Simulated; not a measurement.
# LaTl3: stress in a strained cell

Aim: deform LaTl3 (zz strain of +1 %) and compute stress, forces and field gradients with LAPW, PAW and all-electron datasets made for the crystal.

Program: an electronic-structure code. Level of theory: DFT PBEsol, scalar-relativistic. These are calculated values, not measurements.

**1. Starting point**

The structure is cubic, space group Pm-3m (No. 221). The conventional cell has a = 4.799 Å, b = 4.799 Å, c = 4.799 Å, α = 90.00°, β = 90.00°, γ = 90.00°. La (site symmetry m-3m) is surrounded by 12 Tl at 3.39 Å. Around Tl (site symmetry 4/mmm) lie 4 La at 3.39 Å and 8 Tl at 3.39 Å.

Coordinates:

```xyz
4
Lattice="4.7990 0.0000 0.0000 0.0000 4.7990 0.0000 0.0000 0.0000 4.7990" Properties=species:S:1:pos:R:3 pbc="T T T"
La    0.0000    0.0000    0.0000
Tl    0.0000    2.3995    2.3995
Tl    2.3995    0.0000    2.3995
Tl    2.3995    2.3995    0.0000
```

Atoms are numbered in the order of the input: La1, Tl2, Tl3, Tl4.

**2. After the deformation**

Space group Pm-3m before, P4/mmm after.

**3. Full-potential LAPW**

The input, input.yaml:

```yaml
crystal:
  lattice:
    - [4.799, 0.0, 0.0]
    - [0.0, 4.799, 0.0]
    - [0.0, 0.0, 4.84699]
  atoms:
    - { symbol: La, position: [0.0, 0.0, 0.0] }
    - { symbol: Tl, position: [0.0, 0.5, 0.5] }
    - { symbol: Tl, position: [0.5, 0.0, 0.5] }
    - { symbol: Tl, position: [0.5, 0.5, 0.0] }
kpoints:
  mp_grid: { grid: [8, 8, 8] }
  band_path:
    path:
      - [0.0, 0.0, 0.0]
      - [0.0, 0.5, 0.0]
      - [0.5, 0.5, 0.0]
      - [0.0, 0.0, 0.0]
      - [0.0, 0.0, 0.5]
      - [0.0, 0.5, 0.5]
      - [0.5, 0.5, 0.5]
      - [0.0, 0.0, 0.5]
      - [0.0, 0.5, 0.0]
    npoints: 5
scf:
  occupations: { method: fermi_dirac, width: 0.05 }
hamiltonian:
  xc: pbesol
  pseudopotentials: { kind: all_electron, lapw: { basis_error: 0.001 } }
output:
  forces: true
  stress: true
  eigenvalues: true
```

On the command line:

```console
$ dft run input.yaml --threads 1 --pin off --max-ram 4096MiB --backend cpu --events-out ev --progress --plain --runs-dir out
```

Output, shortened:

```text
LAPW: plane waves up to 6.658 Å⁻¹, error target 1.0e-3 eV per atom; small_component_spin mean_spin; La in spheres of 1.697 Å, 29 of its electrons in bands, Dirac shells []; Tl in spheres of 1.697 Å, 35 of its electrons in bands, Dirac shells []
[...]
Pseudopotentials: kind: all_electron
Pseudopotential: La, LAPW, valence charge 29, Koelling and Harmon's equation, gaussian nucleus
Pseudopotential: Tl, LAPW, valence charge 35, Koelling and Harmon's equation, gaussian nucleus
Functional definition: PBEsol
[...]
Crystal: 4 atoms, lattice volume = 111.628 Å³
Basis set: ecut = 168.88144249496372 eV, 555 PW (Γ), exchange–correlation at level 2
Bands: 81, of which v1, the nominal top of the filled ones, is band 67 counted from 1 (66 counted from 0)
Symmetry: 16 space group operations
Space group: P4/mmm (ITA 123), of the structure as read, at distance tolerance 4.8e-5 Å
k-points: 75 of 512
[...]
SCF iter   1: F=—  HF=-1882904.971293 eV  |F-HF|=—  |Δ(HF+E_count)|=         —  Δρ=1.37e-2  dr2=9.15e-1  ethr=6.83e-4  ⟨swp⟩=2.0  Hψ=37127  notcnv=0
[...]
the basis was enlarged: its passes take 133.2 KiB over the memory plan, 1 of 1 planned eigensolver slots
[...]
SCF iter  11: F=-1882904.374333 eV  HF=-1882904.374333 eV  |F-HF|=3.03e-8  |Δ(HF+E_count)|=   1.79e-7  Δρ=6.59e-6  dr2=8.99e-8  ethr=2.40e-10  ⟨swp⟩=2.1  Hψ=18730  notcnv=0
[...]
NSCF: frozen V_eff on 41 k-points
SCF converged after 11 iterations
Free energy (F): -1882904.374333 eV
[...]
E sigma→0 (E₀):  -1882904.363744 eV
Entropy (-TS):   -0.021178 eV (-5.294 meV/atom)
Fermi energy:    16.674982 eV
[...]
--- Forces (eV/Å), atoms counted from 1 ---
  atom   1  La    -0.00000000     0.00000000     0.00000000
  atom   2  Tl     0.00000000     0.00000000     0.00000000
  atom   3  Tl    -0.00000000    -0.00000000     0.00000000
  atom   4  Tl     0.00000000    -0.00000000     0.00000000
[...]
--- Stress (GPa, compression-positive) ---
       -0.547552       0.000000       0.000000
        0.000000      -0.547552       0.000000
        0.000000       0.000000      -0.895141
  P = ⅓ Tr σ = -0.6634 GPa (-6.634 kbar)
--- Band table (eV; the first three rows and the last of 75) ---
[...]
```

It took 2.7 min on 1 thread of Arm Neoverse V1, shared host; peak memory 0.9 GiB.

This run gives: pressure -0.66 GPa; no gap.

**4. Frozen-core PAW**

The input, input.yaml:

```yaml
crystal:
  lattice:
    - [4.799, 0.0, 0.0]
    - [0.0, 4.799, 0.0]
    - [0.0, 0.0, 4.84699]
  atoms:
    - { symbol: La, position: [0.0, 0.0, 0.0] }
    - { symbol: Tl, position: [0.0, 0.5, 0.5] }
    - { symbol: Tl, position: [0.5, 0.0, 0.5] }
    - { symbol: Tl, position: [0.5, 0.5, 0.0] }
kpoints:
  mp_grid: { grid: [8, 8, 8] }
scf:
  occupations: { method: fermi_dirac, width: 0.05 }
hamiltonian:
  xc: pbesol
  pseudopotentials: { kind: paw }
output:
  forces: true
  stress: true
  eigenvalues: true
  efg: { contact_densities: true }
```

On the command line:

```console
$ dft run input.yaml --threads 1 --pin off --max-ram 4096MiB --backend cpu --events-out ev --progress --plain --runs-dir out
```

Output, shortened:

```text
La, Tl: output.efg is read without spin–orbit coupling, which moves field gradients at and beside such atoms by some per cent and up to a factor of two; PAW files take it under magnetization.noncollinear and magnetization.spin_orbit
[...]
Pseudopotentials: kind: paw
Pseudopotential: La, paw, valence charge 11, recommended cutoff 420 eV (normal)
Pseudopotential: Tl, paw, valence charge 13, recommended cutoff 420 eV (normal)
[... 1 set-up line as earlier in the session ...]
[...]
Crystal: 4 atoms, lattice volume = 111.628 Å³
Basis set: ecut = 420 eV, 2141 PW (Γ), exchange–correlation on 72×72×72 points (8 copies of the dense FFT grid, shifted against one another)
Bands: 30, of which v1, the nominal top of the filled ones, is band 25 counted from 1 (24 counted from 0)
[... 2 set-up lines as earlier in the session ...]
k-points: 75 of 512
[...]
--- Stress (GPa, compression-positive) ---
       -0.568203       0.000000       0.000000
        0.000000      -0.568203       0.000000
        0.000000       0.000000      -0.915280
  P = ⅓ Tr σ = -0.6839 GPa (-6.839 kbar)
--- PAW observables at the nuclei: V_zz in 10²¹ V/m², potentials from the cell's mean, atoms counted from 1 ---
  atom   1  La V_zz =    +0.584181   η = 0.0000   by run symmetry: allowed
            electrostatic potential = -9878.778853 V   contact ρ = 2244015.849414 e/Å³
  atom   2  Tl V_zz =   +25.484320   η = 0.0360   by run symmetry: allowed
            electrostatic potential = -17136.918443 V   contact ρ = 15264414.848558 e/Å³
  atom   3  Tl V_zz =   +25.484320   η = 0.0360   by run symmetry: allowed
            electrostatic potential = -17136.918443 V   contact ρ = 15264414.848558 e/Å³
  atom   4  Tl V_zz =   +25.608743   η = 0.0000   by run symmetry: allowed
            electrostatic potential = -17136.926823 V   contact ρ = 15264416.190601 e/Å³
--- Band table (eV; the first three rows and the last of 75) ---
[...]
```

It took 19 s on 1 thread of Arm Neoverse V1, shared host; peak memory 0.55 GiB.

Read from it: pressure -0.68 GPa; no gap; Vzz La1 0.58 (η = 0.00), Tl2 25.48 (η = 0.04), Tl4 25.61 (η = 0.00) (10²¹ V/m²).

**5. All-electron PAW on datasets made for the crystal**

input.yaml: that of step 4 with these lines changed.

```diff
@@ -16,3 +16,3 @@
   xc: pbesol
-  pseudopotentials: { kind: paw }
+  pseudopotentials: { kind: all_electron, datasets: crystal }
 output:
```

On the command line:

```console
$ dft run input.yaml --threads 1 --pin off --max-ram 4096MiB --backend cpu --events-out ev --progress --plain --runs-dir out
```

Output, shortened:

```text
[...]
La, Tl: output.efg is read without spin–orbit coupling, which moves field gradients at and beside such atoms by some per cent and up to a factor of two; PAW files take it under magnetization.noncollinear and magnetization.spin_orbit
[...]
[... 1 set-up line as earlier in the session ...]
Pseudopotential: La, paw, valence charge 11, recommended cutoff 260 eV (normal), Koelling and Harmon's equation, gaussian nucleus
Pseudopotential: Tl, paw, valence charge 13, recommended cutoff 260 eV (normal), Koelling and Harmon's equation, gaussian nucleus
[... 1 set-up line as earlier in the session ...]
[...]
Crystal: 4 atoms, lattice volume = 111.628 Å³
Basis set: ecut = 260 eV, 1029 PW (Γ), exchange–correlation on 54×54×54 points (8 copies of the dense FFT grid, shifted against one another)
Bands: 30, of which v1, the nominal top of the filled ones, is band 25 counted from 1 (24 counted from 0)
[...]
--- Stress (GPa, compression-positive) ---
       -0.547527       0.000000       0.000000
        0.000000      -0.547527       0.000000
        0.000000       0.000000      -0.895107
  P = ⅓ Tr σ = -0.6634 GPa (-6.634 kbar)
--- PAW observables at the nuclei: V_zz in 10²¹ V/m², potentials from the cell's mean, atoms counted from 1 ---
  atom   1  La V_zz =    +0.593124   η = 0.0000   by run symmetry: allowed
            electrostatic potential = -9876.661748 V   contact ρ = 2243564.344934 e/Å³
  atom   2  Tl V_zz =   +25.358100   η = 0.0363   by run symmetry: allowed
            electrostatic potential = -17133.961599 V   contact ρ = 15254197.420518 e/Å³
  atom   3  Tl V_zz =   +25.358100   η = 0.0363   by run symmetry: allowed
            electrostatic potential = -17133.961599 V   contact ρ = 15254197.420531 e/Å³
  atom   4  Tl V_zz =   +25.458506   η = 0.0000   by run symmetry: allowed
            electrostatic potential = -17133.969954 V   contact ρ = 15254198.758560 e/Å³
--- Band table (eV; the first three rows and the last of 75) ---
[... band rows left out ...]
[...]
```

Run time: 45 s. Hardware: 1 thread of Arm Neoverse V1, shared host; peak memory 0.92 GiB.

This run gives: pressure -0.66 GPa; no gap; Vzz La1 0.59 (η = 0.00), Tl2 25.36 (η = 0.04), Tl4 25.46 (η = 0.00) (10²¹ V/m²).

**6. Stress and forces compared**

Stress (GPa, compression positive):

```csv
method,xx,yy,zz,yz,xz,xy
LAPW,-0.55,-0.55,-0.90,0.00,0.00,0.00
PAW,-0.57,-0.57,-0.92,0.00,0.00,0.00
crystal datasets,-0.55,-0.55,-0.90,0.00,0.00,0.00
```

| method | pressure (GPa) | Vzz La1 (10²¹ V/m²) | Vzz Tl2 (10²¹ V/m²) | Vzz Tl4 (10²¹ V/m²) | SCF cycles, all passes |
| --- | --- | --- | --- | --- | --- |
| LAPW | -0.66 | – | – | – | 11 |
| PAW | -0.68 | 0.58 | 25.48 | 25.61 | 6 |
| crystal datasets | -0.66 | 0.59 | 25.36 | 25.46 | 10 |

**7. Results**

| quantity | value |
| --- | --- |
| pressure | LAPW -0.66, PAW -0.68, crystal datasets -0.66 GPa |
| largest shear or deviatoric stress (LAPW) | 0.23 GPa |

What this shows: The largest part of the stress beyond the pressure is 0.23 GPa in size, in the zz component; the atoms are carried along and not relaxed. No run of the undeformed cell stands beside it, so the pressure holds what the given cell had before the change. PAW: stress within 0.02 GPa of LAPW. Crystal datasets: stress within 0.01 GPa of LAPW. Spin-orbit coupling is left out, though the cell holds Tl; in elements this heavy it can shift bands and gaps by tenths of an eV.
